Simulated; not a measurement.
## GdO: the effect of Hubbard term

Crystal: GdO.

```
Gd O
1.0
     0.00000    2.70000    2.70000
     2.70000    0.00000    2.70000
     2.70000    2.70000    0.00000
Gd O
1 1
Direct
  0.00000 0.00000 0.00000
  0.75000 0.75000 0.75000
```

Alike in all runs:

| Quantity | Value |
| --- | --- |
| Program | unnamed code |
| Task | projected density of states |
| Functional | PBEsol |
| Potentials or basis | built-in PAW |
| Cutoff | 420 eV (not typed: the program's choice for these potentials) |
| k mesh | 9 × 9 × 9 |
| Occupations | fermi-dirac, width 0.05 eV |
| Spin | collinear spin, ferromagnetic start |
| Starting moments | [7.0, 0.0] μB |
| Hubbard projectors | ortho-atomic (the default) |
| Double counting | fll (the default) |

```csv
Hubbard term,pressure (GPa),moment (μB)
none,?,?
Gd f U = 1 eV,-4.5,7.68
Gd f U = 2 eV,-4.4,7.82
Gd f U = 3 eV,-4.3,7.85
Gd f U = 4 eV,-4.2,7.88
Gd f U = 5 eV,-4.1,7.91
Gd f U = 6 eV,-3.9,7.92
Gd f U = 8 eV,-3.7,7.93
```

What does the run with Hubbard term none give?

Pressure -4.5 GPa; moment 7.51 μB.

Worked out: A straight line through the other rows of the pressure, of slope 0.116 GPa per eV, extrapolates to -4.6 GPa, against the run's -4.5. A parabola through the other rows of the moment, of slope 0.0967 μB per eV there, extrapolates to 7.62 μB, against the run's 7.51.

Caveats: spin-orbit coupling is left out, which moves the levels of the heavy elements; a cell with one magnetic atom can't hold antiferromagnetic order, which such compounds often take; the PAW data sets come from PBE, with cores solved anew for the run's functional, which leaves a small shift of forces and pressure; the magnetic or orbital state may not be the lowest (some runs); without U or exact exchange the f levels are misplaced, which can close gaps and shift moments and volumes (some runs).

Run times: 8 timed runs behind this (inputs of 2 atoms) needed 8.7 to 10 s of wall time each (median 9 s), on 2 threads of AMD EPYC 7R43 (Zen 3). Launch command: `dft run input.yaml --threads 2 --pin off --max-ram 5632MiB --backend cpu --events-out ev --progress --plain --runs-dir out`. The hosts were shared with other jobs. The program was a development build.
